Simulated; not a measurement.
**C2H5Cl2In: single points with varied inputs**

How do the results and run time of C2H5Cl2In respond when the settings are drawn wide?

The runs use an electronic-structure code, Gaussian basis; the settings change from run to run.

## (1) The relaxed structure

The structure was relaxed beforehand with PBE0-D4 in a triple-zeta def2 set. In takes a core potential in def2 sets; no spin-orbit term is included.

SMILES `C[CH2][In]([Cl])[Cl]`, 10 atoms, charge 0, spin multiplicity 1.

Atoms are counted from 1 here; the program's logs count them from 0.

Bond lengths: C1–C2 1.519 Å, C1–H6 1.092 Å, C1–H7 1.094 Å, C1–H8 1.092 Å, C2–In3 2.145 Å, C2–H9 1.093 Å, C2–H10 1.092 Å, In3–Cl4 2.330 Å, In3–Cl5 2.325 Å. Angles: C2–C1–H6 112.1°, C2–C1–H7 110.4°, C2–C1–H8 112.1°, H6–C1–H7 107.4°, H6–C1–H8 107.2°, H7–C1–H8 107.5°, C1–C2–In3 113.6°, C1–C2–H9 112.2°, C1–C2–H10 112.3°, In3–C2–H9 105.7°, In3–C2–H10 105.8°, H9–C2–H10 106.8°, C2–In3–Cl4 122.1°, C2–In3–Cl5 126.3°, Cl4–In3–Cl5 111.6°.

## (2) CAM-B3LYP/def2-mTZVPP

This run has D4 dispersion, high accuracy.

File in.yaml:

```yaml
crystal:
  periodic: [false, false, false]
  atoms:
    - {symbol: C, position_ang: [0.145103, -1.196812, 0.764803]}
    - {symbol: C, position_ang: [0.575405, 0.232882, 0.483290]}
    - {symbol: In, position_ang: [-0.508543, 1.155333, -1.120936]}
    - {symbol: Cl, position_ang: [-2.120543, 0.004114, -2.347605]}
    - {symbol: Cl, position_ang: [-0.267637, 3.344506, -1.865654]}
    - {symbol: H, position_ang: [-0.906437, -1.259813, 1.051260]}
    - {symbol: H, position_ang: [0.734018, -1.618372, 1.585229]}
    - {symbol: H, position_ang: [0.281757, -1.844801, -0.103025]}
    - {symbol: H, position_ang: [1.629524, 0.298449, 0.203487]}
    - {symbol: H, position_ang: [0.437366, 0.884504, 1.349150]}
basis:
  gaussian: {orbitals: def2-mTZVPP}
hamiltonian: {xc: {name: CAM-B3LYP}, dispersion: d4}
accuracy: high
output: {forces: true}
```

Started as:

```
> dft run in.yaml --threads 2 --pin off --events-out ev --progress --plain --max-ram 32768MiB --backend cpu
```

The program printed, cut to the lines that bear on the results:

```text
Functional definition: CAM-B3LYP
  name "CAM-B3LYP"
  cite "Yanai, Tew & Handy, Chem. Phys. Lett. 393, 51 (2004) doi:10.1016/j.cplett.2004.06.011"
  cite "Iikura, Tsuneda, Yanai & Hirao, J. Chem. Phys. 115, 3540 (2001) doi:10.1063/1.1383587"
  cite "Becke, Phys. Rev. A 38, 3098 (1988) doi:10.1103/PhysRevA.38.3098"
  cite "Lee, Yang & Parr, Phys. Rev. B 37, 785 (1988) doi:10.1103/PhysRevB.37.785"
  cite "Vosko, Wilk & Nusair, Can. J. Phys. 58, 1200 (1980) doi:10.1139/p80-159"
[...]
  # Exact exchange under (alpha + beta erf(omega r))/r, Becke's under what is left of 1/r.
[...]
3217 factors; integrals over basis functions are off by at most 1.7e-8 eV
635 factors; integrals over basis functions are off by at most 2.3e-9 eV
[...]
mean field -32377.85657357 eV, -1189.8642825794 hartree, gradient 7.5e-8 eV, S^2 0.000000; 0 other end points of the search recorded, 0 dependent functions left out
[...]
reference -32377.85659751 eV, -1189.8642834590 hartree; 36, 36 occupied and 117, 117 virtual orbitals, 3217 factors
Total energy: -32378.06922759 eV, -1189.8720974703 hartree
Atom 0 at     0.145103    -1.196812     0.764803 Å, force    -0.013518    -0.145687     0.060859 eV/Å
Atom 1 at     0.575405     0.232882     0.483290 Å, force     0.077387     0.170575    -0.007805 eV/Å
Atom 2 at    -0.508543     1.155333    -1.120936 Å, force     0.063508    -0.065913     0.100463 eV/Å
Atom 3 at    -2.120543     0.004114    -2.347605 Å, force    -0.133776    -0.095250    -0.101437 eV/Å
Atom 4 at    -0.267637     3.344506    -1.865654 Å, force     0.023901     0.188384    -0.061178 eV/Å
Atom 5 at    -0.906437    -1.259813     1.051260 Å, force     0.029751     0.000420    -0.006963 eV/Å
Atom 6 at     0.734018    -1.618372     1.585229 Å, force    -0.027628     0.017786    -0.037647 eV/Å
Atom 7 at     0.281757    -1.844801    -0.103025 Å, force    -0.003079     0.016593     0.025283 eV/Å
Atom 8 at     1.629524     0.298449     0.203487 Å, force    -0.041321    -0.026825     0.046292 eV/Å
Atom 9 at     0.437366     0.884504     1.349150 Å, force     0.024774    -0.060083    -0.017866 eV/Å
Dipole moment:     0.438396    -0.355182     0.642024 e Å
```

Run time: 19 s. Hardware: 2 threads of AMD EPYC 7R13, shared host; peak memory 0.99 GiB.

Largest force 0.200 eV/Å, dipole 4.11 D.

## (3) RPA/def2-TZVPD

Set apart from the defaults: multiplicity 3, a grid of angular degree 23.

Edit in.yaml of step 2 so:

```diff
@@ -14,5 +14,5 @@
 basis:
-  gaussian: {orbitals: def2-mTZVPP}
-hamiltonian: {xc: {name: CAM-B3LYP}, dispersion: d4}
-accuracy: high
-output: {forces: true}
+  gaussian: {orbitals: def2-TZVPD, final_grid: {core_spheres: 8, valence_spheres: 7, degree: 23}}
+magnetization: {spin_polarized: true, initial_magnetization: 2}
+hamiltonian: {xc: {name: HF}}
+correlation: {method: rpa}
```

Same command.

The program printed, cut to the lines that bear on the results:

```text
Functional definition: HF
  name "HF"
  cite "Fock, Z. Phys. 61, 126 (1930) doi:10.1007/BF01340294"
  parent pbe
[...]
1893 factors; integrals over basis functions are off by at most 7.5e-4 eV
[...]
mean field -32295.92383467 eV, -1186.8533099607 hartree, gradient 3.8e-6 eV, S^2 2.021805; 11 other end points of the search recorded, 0 dependent functions left out
16 core orbitals not correlated: weight in the atoms' cores, before any rotation towards them, 1.000 or more for the frozen orbitals, at most 0.000 for the correlated occupied ones
reference -32295.92383467 eV, -1186.8533099607 hartree; 21, 19 occupied and 230, 232 virtual orbitals, 1893 factors
Total energy: -32326.44246144 eV, -1187.9748488082 hartree
```

Wall time 2.8 min (2 threads of AMD EPYC 7R13, shared host); peak memory 1.2 GiB.

⟨S²⟩ 2.022.

## (4) BLYP/def2-SVP

Set apart from the defaults: multiplicity 3, restricted open-shell orbitals, coordinates scaled by 1.12.

File in.yaml:

```yaml
crystal:
  periodic: [false, false, false]
  atoms:
    - {symbol: C, position_ang: [0.162515, -1.340430, 0.856580]}
    - {symbol: C, position_ang: [0.644453, 0.260828, 0.541285]}
    - {symbol: In, position_ang: [-0.569568, 1.293973, -1.255449]}
    - {symbol: Cl, position_ang: [-2.375008, 0.004607, -2.629318]}
    - {symbol: Cl, position_ang: [-0.299754, 3.745846, -2.089533]}
    - {symbol: H, position_ang: [-1.015210, -1.410990, 1.177412]}
    - {symbol: H, position_ang: [0.822100, -1.812577, 1.775456]}
    - {symbol: H, position_ang: [0.315567, -2.066177, -0.115388]}
    - {symbol: H, position_ang: [1.825066, 0.334263, 0.227906]}
    - {symbol: H, position_ang: [0.489849, 0.990645, 1.511048]}
basis:
  gaussian: {orbitals: def2-SVP}
magnetization: {spin_polarized: false, initial_magnetization: 2}
hamiltonian: {xc: {name: BLYP}}
```

Launched as before.

The program printed, cut to the lines that bear on the results:

```text
Functional definition: BLYP
  name "BLYP"
  cite "Becke, Phys. Rev. A 38, 3098 (1988) doi:10.1103/PhysRevA.38.3098"
  cite "Lee, Yang & Parr, Phys. Rev. B 37, 785 (1988) doi:10.1103/PhysRevB.37.785"
[...]
1312 factors; their error is unknown
[...]
mean field -32360.81561487 eV, -1189.2380388980 hartree, gradient 6.2e-6 eV, S^2 2.000000; 12 other end points of the search recorded, 0 dependent functions left out
reference -32360.81600216 eV, -1189.2380531304 hartree; 37, 35 occupied and 78, 80 virtual orbitals, 1312 factors
Total energy: -32360.81600216 eV, -1189.2380531304 hartree
```

Run time: 31 s. Hardware: 2 threads of AMD EPYC 7R13, shared host.

## (5) PBE-QIDH/def2-mTZVP

Set apart from the defaults: multiplicity 3, density fitting with def2-universal-jkfit, a point charge of 1.00 e beside it.

File in.yaml:

```yaml
crystal:
  periodic: [false, false, false]
  atoms:
    - {symbol: C, position_ang: [0.145103, -1.196812, 0.764803]}
    - {symbol: C, position_ang: [0.575405, 0.232882, 0.483290]}
    - {symbol: In, position_ang: [-0.508543, 1.155333, -1.120936]}
    - {symbol: Cl, position_ang: [-2.120543, 0.004114, -2.347605]}
    - {symbol: Cl, position_ang: [-0.267637, 3.344506, -1.865654]}
    - {symbol: H, position_ang: [-0.906437, -1.259813, 1.051260]}
    - {symbol: H, position_ang: [0.734018, -1.618372, 1.585229]}
    - {symbol: H, position_ang: [0.281757, -1.844801, -0.103025]}
    - {symbol: H, position_ang: [1.629524, 0.298449, 0.203487]}
    - {symbol: H, position_ang: [0.437366, 0.884504, 1.349150]}
basis:
  gaussian: {orbitals: def2-mTZVP, fitting: {mean_field: def2-universal-jkfit}, point_charges: [{charge: 1.00, position_ang: [4.931, -0.800, -0.171]}]}
magnetization: {spin_polarized: true, initial_magnetization: 2}
hamiltonian: {xc: {name: PBE-QIDH}}
output: {forces: true}
```

The command is unchanged.

The program printed, cut to the lines that bear on the results:

```text
Functional definition: PBE-QIDH
  name "PBE-QIDH"
  cite "Brémond, Sancho-García, Pérez-Jiménez & Adamo, J. Chem. Phys. 141, 031101 (2014) doi:10.1063/1.4890314"
  cite "Perdew, Burke & Ernzerhof, Phys. Rev. Lett. 77, 3865 (1996) doi:10.1103/PhysRevLett.77.3865"
[...]
714 factors; integrals over basis functions are off by at most 4.6e-1 eV
[...]
mean field -32342.05951432 eV, -1188.5487649158 hartree, gradient 5.9e-6 eV, S^2 2.021756; 4 other end points of the search recorded, 0 dependent functions left out
16 core orbitals not correlated: weight in the atoms' cores, before any rotation towards them, 1.000 or more for the frozen orbitals, at most 0.000 for the correlated occupied ones
reference -32342.05953491 eV, -1188.5487656728 hartree; 21, 19 occupied and 96, 98 virtual orbitals, 714 factors
second order -20.49478669 eV of doubles, -0.00000000 eV of singles
[...]
Atom 0 at     0.145103    -1.196812     0.764803 Å, force    -0.527621     0.448183    -0.751571 eV/Å
Atom 1 at     0.575405     0.232882     0.483290 Å, force     2.293133    -2.853776     5.017951 eV/Å
Atom 2 at    -0.508543     1.155333    -1.120936 Å, force    -0.410364     0.842292    -3.463716 eV/Å
Atom 3 at    -2.120543     0.004114    -2.347605 Å, force    -0.942518    -0.718837    -0.036127 eV/Å
Atom 4 at    -0.267637     3.344506    -1.865654 Å, force     0.096898     1.308928     0.177552 eV/Å
Atom 5 at    -0.906437    -1.259813     1.051260 Å, force     0.218182     0.007336     0.056311 eV/Å
Atom 6 at     0.734018    -1.618372     1.585229 Å, force     0.014194     0.186334     0.019398 eV/Å
Atom 7 at     0.281757    -1.844801    -0.103025 Å, force     0.030915     0.098430     0.067996 eV/Å
Atom 8 at     1.629524     0.298449     0.203487 Å, force    -0.339781     0.306145    -0.811836 eV/Å
Atom 9 at     0.437366     0.884504     1.349150 Å, force    -0.446249     0.339207    -0.201236 eV/Å
Dipole moment:    -0.045919    -0.431034     1.040308 e Å
```

Run time: 38 s. Hardware: 2 threads of AMD EPYC 7R13, shared host.

Largest force 6.211 eV/Å, dipole 5.41 D, ⟨S²⟩ 2.022.

## (6) CCSD/STO-3G

Options: multiplicity 3, a grid of angular degree 23.

Edit in.yaml of step 5 so:

```diff
@@ -14,5 +14,5 @@
 basis:
-  gaussian: {orbitals: def2-mTZVP, fitting: {mean_field: def2-universal-jkfit}, point_charges: [{charge: 1.00, position_ang: [4.931, -0.800, -0.171]}]}
+  gaussian: {orbitals: STO-3G, final_grid: {core_spheres: 8, valence_spheres: 7, degree: 23}}
 magnetization: {spin_polarized: true, initial_magnetization: 2}
-hamiltonian: {xc: {name: PBE-QIDH}}
-output: {forces: true}
+hamiltonian: {xc: {name: HF}}
+correlation: {method: ccsd}
```

Same command.

The program printed, cut to the lines that bear on the results:

```text
Functional definition: HF
  name "HF"
  cite "Fock, Z. Phys. 61, 126 (1930) doi:10.1007/BF01340294"
  parent pbe
[...]
772 factors; integrals over basis functions are off by at most 5.7e-5 eV
[...]
mean field -181492.80082783 eV, -6669.7374101840 hartree, gradient 2.1e-6 eV, S^2 2.019795; 9 other end points of the search recorded, 0 dependent functions left out
determinant -181492.80082783 eV, -6669.7374101840 hartree, with singles and doubles -181497.45602626 eV, -6669.9084855709 hartree
determinant -181492.06835440 eV, -6669.7104922820 hartree, with singles and doubles -181496.66680620 eV, -6669.8794822686 hartree
determinant -181491.20513393 eV, -6669.6787695146 hartree, with singles and doubles -181496.33449685 eV, -6669.8672701252 hartree
determinant -181490.94779495 eV, -6669.6693124814 hartree, with singles and doubles -181496.11634619 eV, -6669.8592532362 hartree
30 core orbitals not correlated: weight in the atoms' cores, before any rotation towards them, 1.000 or more for the frozen orbitals, at most 0.000 for the correlated occupied ones
reference -181492.80082783 eV, -6669.7374101840 hartree; 21, 19 occupied and 9, 11 virtual orbitals, 772 factors
second order -3.33505204 eV of doubles, -0.00000000 eV of singles
cycle   1  -4.65656388 eV  change   -1.4e-3 eV  update   6.1e-3
[...]
cycle   9  -4.66505450 eV  change    1.8e-5 eV  update   2.1e-5
Total energy: -181497.46588233 eV, -6669.9088477748 hartree
```

Wall time 37 s (2 threads of AMD EPYC 7R13, shared host).

⟨S²⟩ 2.020, T1 0.028.

(Continued in part 2 of 2.)
